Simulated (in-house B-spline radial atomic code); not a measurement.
# Os³⁰⁺: excited configurations

Wanted: excitation energies of Os³⁰⁺ as differences of total energies (ΔSCF).

The numbers are computed with in-house B-spline radial atomic code version 1 (Dirac-Hartree-Fock, average of configuration, Fermi nucleus, basis-set limit), except any that are marked as measured or tabulated.

### Step 1. The system

| Property | Result |
| --- | --- |
| element | osmium (Z = 76) |
| charge | +30 |
| electrons | 46 |
| configuration | [Kr] 4d10 |
| Hamiltonian | Dirac-Coulomb |
| nucleus | Fermi, rms radius 5.413 fm |

Outer shells as boxes (Hund's rule):

[Kr] 4d10
```
[Kr] core
4d [↑↓][↑↓][↑↓][↑↓][↑↓]
```

Settings of the run:

```ini
Z = 76
electrons = 46.0
configuration = [Kr] 4d10
hamiltonian = dirac
method = hf
spin_polarised = False
nucleus = fermi
rms_radius = 5.4126
mass_number = 192
atomic_mass = 191.961478765
speed_of_light = 137.035999084
```

From the earlier run of the reference: total energy -16832.332875 hartree. Levels, eight at most:

| orbital | occupation | energy (eV) | <r> (bohr) |
| --- | --- | --- | --- |
| 3p3/2 | 4 | -3599.31 | 0.1971 |
| 3d3/2 | 4 | -3171.13 | 0.1722 |
| 3d5/2 | 6 | -3098.06 | 0.1766 |
| 4s1/2 | 2 | -1681.44 | 0.4069 |
| 4p1/2 | 2 | -1567.91 | 0.4064 |
| 4p3/2 | 4 | -1471.62 | 0.4302 |
| 4d3/2 | 4 | -1283.40 | 0.4260 |
| 4d5/2 | 6 | -1263.83 | 0.4334 |

### Step 2. Run with [Ar] 3d10 4s2 4p5 4d10 5f1

Changes to the settings of step 1:

```diff
@@ -2,3 +2,3 @@
 electrons = 46.0
-configuration = [Kr] 4d10
+configuration = [Ar] 3d10 4s2 4p5 4d10 5f1
 hamiltonian = dirac
```

The program writes no log. Results of the run, from its result record (rounded, main fields):

```text
{
  "status": "converged",
  "iterations": 8,
  "energy [hartree]": {"total": -16799.7056895, "kinetic": 19115.9190136, "nuclear": -40151.6150096, "coulomb": 4523.50092071, "exact_exchange": -287.510614179},
  "breit [hartree]": {"gaunt": 20.97793, "retardation": -2.213888, "frequency_dependence": -0.3818156},
  "qed [hartree]": {"self_energy": 15.52732, "uehling": -3.004017, "wichmann_kroll": 0.1241212},
  "recoil [hartree]": 0.03007018,
  "total_with_corrections [hartree]": -16768.6459689,
  "orbitals [hartree, bohr; first row names the columns]": [
    ["name", "occ", "eps", "<r>"],
    ["1s1/2", 2.0, -2773.4377, 0.017734],
    ["2s1/2", 2.0, -522.2015, 0.074235],
    ["2p1/2", 2.0, -500.66126, 0.061405],
    ["2p3/2", 4.0, -444.32239, 0.06956],
    ["3s1/2", 2.0, -155.34483, 0.19211],
    ["3p1/2", 2.0, -145.7838, 0.18265],
    ["3p3/2", 4.0, -133.19047, 0.1972],
    ["3d3/2", 4.0, -117.50861, 0.17206],
    ["3d5/2", 6.0, -114.81804, 0.17649],
    ["4s1/2", 2.0, -62.299667, 0.40562],
    ["4p1/2", 1.6667, -58.275297, 0.40469],
    ["4p3/2", 3.3333, -54.712065, 0.4282],
    ["4d3/2", 4.0, -47.754386, 0.42378],
    ["4d5/2", 6.0, -47.028418, 0.43095],
    ["5f5/2", 0.42857, -22.612886, 0.83625],
    ["5f7/2", 0.57143, -22.549499, 0.83913]
  ],
  "sum_r [bohr^k]": {"-1": 528.346, "1": 11.90227, "2": 5.009406},
  "energy_minus_base [hartree]": 32.6271858,
  "energy_minus_base_with_corrections [hartree]": 32.5608321
}
```

Run time: 0.44 s. Hardware: 1 thread, shared host.

energy_minus_base is the energy less that of the reference run.

### Step 3. Configuration [Ar] 3d9 4s2 4p6 4d10 4f1

Changes to the settings of step 2:

```diff
@@ -2,3 +2,3 @@
 electrons = 46.0
-configuration = [Ar] 3d10 4s2 4p5 4d10 5f1
+configuration = [Ar] 3d9 4s2 4p6 4d10 4f1
 hamiltonian = dirac
```

Result record:

```text
{
  "status": "converged",
  "iterations": 8,
  "energy [hartree]": {"total": -16756.8611705, "kinetic": 19078.1310506, "nuclear": -40047.9556688, "coulomb": 4497.93895959, "exact_exchange": -284.975511855},
  "breit [hartree]": {"gaunt": 20.92053, "retardation": -2.210462, "frequency_dependence": -0.384714},
  "qed [hartree]": {"self_energy": 15.53948, "uehling": -3.00545, "wichmann_kroll": 0.1241852},
  "recoil [hartree]": 0.03007976,
  "total_with_corrections [hartree]": -16725.8475185,
  "orbitals [hartree, bohr; first row names the columns]": [
    ["name", "occ", "eps", "<r>"],
    ["1s1/2", 2.0, -2774.9246, 0.017735],
    ["2s1/2", 2.0, -523.75001, 0.074205],
    ["2p1/2", 2.0, -502.23395, 0.061374],
    ["2p3/2", 4.0, -445.87135, 0.069513],
    ["3s1/2", 2.0, -155.86473, 0.1915],
    ["3p1/2", 2.0, -146.3537, 0.18179],
    ["3p3/2", 4.0, -133.65271, 0.19619],
    ["3d3/2", 3.6, -118.33274, 0.17224],
    ["3d5/2", 5.4, -115.60961, 0.17669],
    ["4s1/2", 2.0, -62.224555, 0.4047],
    ["4p1/2", 2.0, -58.068976, 0.40387],
    ["4p3/2", 4.0, -54.477871, 0.4276],
    ["4d3/2", 4.0, -47.606243, 0.42141],
    ["4d5/2", 6.0, -46.872988, 0.42866],
    ["4f5/2", 0.42857, -39.2025, 0.40393],
    ["4f7/2", 0.57143, -39.016533, 0.407]
  ],
  "sum_r [bohr^k]": {"-1": 526.9821, "1": 11.68101, "2": 4.53956},
  "energy_minus_base [hartree]": 75.4717048,
  "energy_minus_base_with_corrections [hartree]": 75.3592824
}
```

Wall time 0.44 s (1 thread, shared host).

### Step 4. [Ar] 3d9 4s2 4p6 4d10 5g1

Changes to the settings of step 3:

```diff
@@ -2,3 +2,3 @@
 electrons = 46.0
-configuration = [Ar] 3d9 4s2 4p6 4d10 4f1
+configuration = [Ar] 3d9 4s2 4p6 4d10 5g1
 hamiltonian = dirac
```

Result record:

```text
{
  "status": "converged",
  "iterations": 8,
  "energy [hartree]": {"total": -16737.798334, "kinetic": 19059.9468725, "nuclear": -39969.2091442, "coulomb": 4455.16481686, "exact_exchange": -283.700879182},
  "breit [hartree]": {"gaunt": 20.91985, "retardation": -2.209657, "frequency_dependence": -0.385014},
  "qed [hartree]": {"self_energy": 15.54205, "uehling": -3.005786, "wichmann_kroll": 0.1241991},
  "recoil [hartree]": 0.03012406,
  "total_with_corrections [hartree]": -16706.7825713,
  "orbitals [hartree, bohr; first row names the columns]": [
    ["name", "occ", "eps", "<r>"],
    ["1s1/2", 2.0, -2775.9775, 0.017735],
    ["2s1/2", 2.0, -524.85864, 0.074208],
    ["2p1/2", 2.0, -503.33093, 0.061377],
    ["2p3/2", 4.0, -446.97613, 0.069517],
    ["3s1/2", 2.0, -156.96172, 0.19139],
    ["3p1/2", 2.0, -147.45235, 0.18168],
    ["3p3/2", 4.0, -134.73558, 0.19603],
    ["3d3/2", 3.6, -119.42768, 0.17208],
    ["3d5/2", 5.4, -116.70196, 0.17651],
    ["4s1/2", 2.0, -62.940098, 0.40297],
    ["4p1/2", 2.0, -58.779606, 0.40192],
    ["4p3/2", 4.0, -55.143944, 0.42536],
    ["4d3/2", 4.0, -48.268778, 0.41859],
    ["4d5/2", 6.0, -47.523868, 0.42574],
    ["5g7/2", 0.44444, -19.967386, 0.81634],
    ["5g9/2", 0.55556, -19.956788, 0.81738]
  ],
  "sum_r [bohr^k]": {"-1": 525.946, "1": 12.0446, "2": 5.04392},
  "energy_minus_base [hartree]": 94.5345413,
  "energy_minus_base_with_corrections [hartree]": 94.4242297
}
```

Wall time 0.52 s (1 thread, shared host).

### Step 5. Run with [Ar] 3d10 4s2 4p5 4d10 6g1

Changes to the settings of step 4:

```diff
@@ -2,3 +2,3 @@
 electrons = 46.0
-configuration = [Ar] 3d9 4s2 4p6 4d10 5g1
+configuration = [Ar] 3d10 4s2 4p5 4d10 6g1
 hamiltonian = dirac
```

Result record:

```text
{
  "status": "converged",
  "iterations": 8,
  "energy [hartree]": {"total": -16791.0037628, "kinetic": 19107.3712587, "nuclear": -40113.6738033, "coulomb": 4502.66429977, "exact_exchange": -287.365517962},
  "breit [hartree]": {"gaunt": 20.97517, "retardation": -2.213006, "frequency_dependence": -0.3818856},
  "qed [hartree]": {"self_energy": 15.52796, "uehling": -3.004102, "wichmann_kroll": 0.1241247},
  "recoil [hartree]": 0.03009308,
  "total_with_corrections [hartree]": -16759.9454101,
  "orbitals [hartree, bohr; first row names the columns]": [
    ["name", "occ", "eps", "<r>"],
    ["1s1/2", 2.0, -2773.941, 0.017734],
    ["2s1/2", 2.0, -522.71795, 0.074235],
    ["2p1/2", 2.0, -501.17508, 0.061405],
    ["2p3/2", 4.0, -444.83793, 0.069561],
    ["3s1/2", 2.0, -155.84049, 0.19207],
    ["3p1/2", 2.0, -146.28147, 0.18261],
    ["3p3/2", 4.0, -133.68142, 0.19714],
    ["3d3/2", 4.0, -118.00733, 0.172],
    ["3d5/2", 6.0, -115.31534, 0.17643],
    ["4s1/2", 2.0, -62.695467, 0.40528],
    ["4p1/2", 1.6667, -58.671736, 0.4043],
    ["4p3/2", 3.3333, -55.099915, 0.42774],
    ["4d3/2", 4.0, -48.145079, 0.42316],
    ["4d5/2", 6.0, -47.416749, 0.4303],
    ["6g7/2", 0.44444, -13.874694, 1.3357],
    ["6g9/2", 0.55556, -13.865948, 1.3372]
  ],
  "sum_r [bohr^k]": {"-1": 527.8468, "1": 12.39065, "2": 6.230586},
  "energy_minus_base [hartree]": 41.3291125,
  "energy_minus_base_with_corrections [hartree]": 41.2613909
}
```

Run time: 0.48 s. Hardware: 1 thread, shared host.

### Step 6. Configuration [Ar] 3d9 4s2 4p6 4d10 5p1

Changes to the settings of step 5:

```diff
@@ -2,3 +2,3 @@
 electrons = 46.0
-configuration = [Ar] 3d10 4s2 4p5 4d10 6g1
+configuration = [Ar] 3d9 4s2 4p6 4d10 5p1
 hamiltonian = dirac
```

Result record:

```text
{
  "status": "converged",
  "iterations": 8,
  "energy [hartree]": {"total": -16747.3377425, "kinetic": 19071.2422547, "nuclear": -39996.2531159, "coulomb": 4461.66384634, "exact_exchange": -283.990727641},
  "breit [hartree]": {"gaunt": 20.95098, "retardation": -2.21477, "frequency_dependence": -0.3859291},
  "qed [hartree]": {"self_energy": 15.54381, "uehling": -3.005798, "wichmann_kroll": 0.1242014},
  "recoil [hartree]": 0.03009474,
  "total_with_corrections [hartree]": -16716.2951504,
  "orbitals [hartree, bohr; first row names the columns]": [
    ["name", "occ", "eps", "<r>"],
    ["1s1/2", 2.0, -2775.6434, 0.017735],
    ["2s1/2", 2.0, -524.61054, 0.074213],
    ["2p1/2", 2.0, -503.07032, 0.061381],
    ["2p3/2", 4.0, -446.72547, 0.069523],
    ["3s1/2", 2.0, -156.8123, 0.19144],
    ["3p1/2", 2.0, -147.29991, 0.18173],
    ["3p3/2", 4.0, -134.59213, 0.19609],
    ["3d3/2", 3.6, -119.26159, 0.17216],
    ["3d5/2", 5.4, -116.53886, 0.17659],
    ["4s1/2", 2.0, -62.895113, 0.40313],
    ["4p1/2", 2.0, -58.737051, 0.40209],
    ["4p3/2", 4.0, -55.105833, 0.42558],
    ["4d3/2", 4.0, -48.213949, 0.41896],
    ["4d5/2", 6.0, -47.470315, 0.42609],
    ["5p1/2", 0.33333, -30.352426, 0.75065],
    ["5p3/2", 0.66667, -29.08037, 0.78492]
  ],
  "sum_r [bohr^k]": {"-1": 526.3018, "1": 12.00742, "2": 4.98051},
  "energy_minus_base [hartree]": 84.9951328,
  "energy_minus_base_with_corrections [hartree]": 84.9116506
}
```

Wall time 0.41 s (1 thread, shared host).

Radial density 4πr²n(r) and radial functions P(r) = rR(r):

| r (bohr) | 4πr²n | 3d5/2 | 5p3/2 |
| --- | --- | --- | --- |
| 0.00155 | 16.93 | 0.0001 | 0.0046 |
| 0.00229 | 28.99 | 0.0003 | 0.0095 |
| 0.00340 | 47.28 | 0.0009 | 0.0194 |
| 0.00504 | 71.01 | 0.0027 | 0.0388 |
| 0.00748 | 95.04 | 0.0081 | 0.0752 |
| 0.0111 | 108.4 | 0.0236 | 0.1391 |
| 0.0164 | 103.9 | 0.0658 | 0.2375 |
| 0.0244 | 96.64 | 0.1754 | 0.3636 |
| 0.0361 | 116.2 | 0.4235 | 0.4526 |
| 0.0536 | 140.5 | 0.9114 | 0.3669 |
| 0.0794 | 118.0 | 1.6424 | -0.0252 |
| 0.118 | 114.3 | 2.3279 | -0.5436 |
| 0.175 | 112.5 | 2.3439 | -0.4729 |
| 0.259 | 54.14 | 1.4771 | 0.4711 |
| 0.384 | 61.90 | 0.4885 | 0.7877 |
| 0.569 | 26.54 | 0.0731 | -0.6318 |
| 0.843 | 3.352 | 0.0056 | -1.3864 |
| 1.25 | 0.2233 | 0.0003 | -0.4917 |
| 1.85 | 0.0008562 | 0.0000 | -0.0320 |
| 2.75 | 2.618e-08 | 0.0000 | -0.0002 |

Clear maxima of the radial density (full grid of the record): 0.011, 0.054, 0.14, 0.38 bohr.

### Step 7. Energies above the reference

| net move | configuration | energy above the reference (eV) | with Breit, QED, recoil (eV) | largest <r> (bohr) |
| --- | --- | --- | --- | --- |
| 4p → 5f | [Ar] 3d10 4s2 4p5 4d10 5f1 | 887.83 | 886.03 | 0.839 |
| 4p → 6g | [Ar] 3d10 4s2 4p5 4d10 6g1 | 1124.62 | 1122.78 | 1.34 |
| 3d → 4f | [Ar] 3d9 4s2 4p6 4d10 4f1 | 2053.69 | 2050.63 | 0.429 |
| 3d → 5p | [Ar] 3d9 4s2 4p6 4d10 5p1 | 2312.84 | 2310.56 | 0.785 |
| 3d → 5g | [Ar] 3d9 4s2 4p6 4d10 5g1 | 2572.42 | 2569.41 | 0.817 |

Quantum defects of the promoted electron, δ = n − ζ/√(−2ε) with ζ = 31 and ε its orbital energy in hartree:

| promotion | δ |
| --- | --- |
| 4p → 5f | 0.387 |
| 4p → 6g | 0.114 |
| 3d → 5p | 0.964 |
| 3d → 5g | 0.094 |

What this shows: The lowest of them is 4p → 5f at 887.83 eV and the highest 3d → 5g at 2572.42 eV. Koopmans' estimate of the ionisation threshold is 1263.83 eV; 3 configurations exceed it by over 2 % and could autoionise. These are averages over configurations, without correlation, not spectroscopic levels.
